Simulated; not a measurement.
# CsNdBr4: what a guessed cell relaxes into

Aim: relax a trial structure of CsNdBr4 and see where it ends.

Computed with an electronic-structure code (DFT PBE, scalar-relativistic, plane waves, PAW; 4f electrons in the core of a trivalent norm-conserving potential, unless a step's input says otherwise).

2 further runs of the same task are left out: 2 that didn't finish.

### 1 Starting point

It takes space group F-43m (No. 216, cubic). Conventional cell: a = 9.576 Å, b = 9.576 Å, c = 9.576 Å, α = 90.00°, β = 90.00°, γ = 90.00°. Cs (site symmetry -43m) is surrounded by 12 Br at 3.97 Å and 4 Nd at 4.15 Å. Nd (site symmetry -43m) is surrounded by 12 Br at 3.97 Å and 4 Cs at 4.15 Å. Around Br (site symmetry 3m) lie 6 Br at 3.38 to 3.39 Å and 3 Nd at 3.97 Å and 3 Cs at 3.97 Å.

As a file:

```cif
data_structure
_symmetry_space_group_name_H-M 'F-43m'
_symmetry_Int_Tables_number 216
_cell_length_a 9.5761
_cell_length_b 9.5761
_cell_length_c 9.5761
_cell_angle_alpha 90.000
_cell_angle_beta 90.000
_cell_angle_gamma 90.000
_cell_volume 878.13
loop_
_atom_site_label
_atom_site_type_symbol
_atom_site_symmetry_multiplicity
_atom_site_Wyckoff_symbol
_atom_site_fract_x
_atom_site_fract_y
_atom_site_fract_z
_atom_site_occupancy
Cs1 Cs 4 c 0.25000 0.25000 0.25000 1
Nd1 Nd 4 a 0.00000 0.00000 0.00000 1
Br1 Br 16 e 0.87485 0.37485 0.12515 1
```

A structure generator made this guess: species swapped into a database cell of CeYRh4 (F-43m, No. 216), with Cs on the Ce sites, Nd on the Y sites and Br on the Rh sites. Its size is a rough estimate.

### 2 The guess as it stands, on a coarse mesh

input.yaml reads:

```yaml
crystal:
  lattice:
    - [0.0, 4.78803182, 4.78803182]
    - [4.78803182, 0.0, 4.78803182]
    - [4.78803182, 4.78803182, 0.0]
  atoms:
    - { symbol: Cs, position: [0.75, 0.75, 0.75] }
    - { symbol: Nd, position: [0.0, 0.0, 0.0] }
    - { symbol: Br, position: [0.87545499, 0.37484834, 0.37484834] }
    - { symbol: Br, position: [0.37484834, 0.37484834, 0.37484834] }
    - { symbol: Br, position: [0.37484834, 0.87545499, 0.37484834] }
    - { symbol: Br, position: [0.37484834, 0.37484834, 0.87545499] }
basis:
  ecutwfc: 660
kpoints:
  mp_grid: { grid: [4, 4, 4] }
hamiltonian:
  xc: pbe
  pseudopotentials:
    kind: paw
    paw: { Nd: "pseudopotentials/pbe/nc/lanthanide_3plus/Nd.nc.paw" }
scf:
  occupations: { method: gaussian, width: 0.1 }
  lower_state_search: "off"
output:
  forces: true
  stress: true
  eigenvalues: true
```

Command:

```bash
> dft run input.yaml --threads 1 --pin off --max-ram 2560MiB --backend cpu --events-out ev --progress --plain --runs-dir out
```

What it wrote, shortened:

```text
[...]
SCF converged after 13 iterations
Free energy (F): -17846.363789 eV
[...]
E sigma→0 (E₀):  -17846.346052 eV
Entropy (-TS):   -0.035474 eV (-5.912 meV/atom)
Fermi energy:    5.256897 eV
[...]
--- Forces (eV/Å), atoms counted from 1 ---
  atom   1  Cs    -0.00000000     0.00000000    -0.00000000
  atom   2  Nd     0.00000000    -0.00000000    -0.00000000
  atom   3  Br    -0.01110358     0.01110358     0.01110358
  atom   4  Br    -0.01110358    -0.01110358    -0.01110358
  atom   5  Br     0.01110358    -0.01110358     0.01110358
  atom   6  Br     0.01110358     0.01110358    -0.01110358
[...]
--- Stress (GPa, compression-positive) ---
       -1.838168      -0.000000      -0.000000
        0.000000      -1.838168       0.000000
        0.000000       0.000000      -1.838168
  P = ⅓ Tr σ = -1.8382 GPa (-18.382 kbar)
--- Band table (eV; the first three rows and the last of 8) ---
[...]
```

Wall time 12 s (1 thread of Arm Neoverse V1, shared host); peak memory 0.5 GiB.

Read-out: pressure -1.8 GPa, largest force 0.02 eV/Å, gap on this mesh none (metal). The coarse relaxation is skipped.

[end of part 1 of 3]
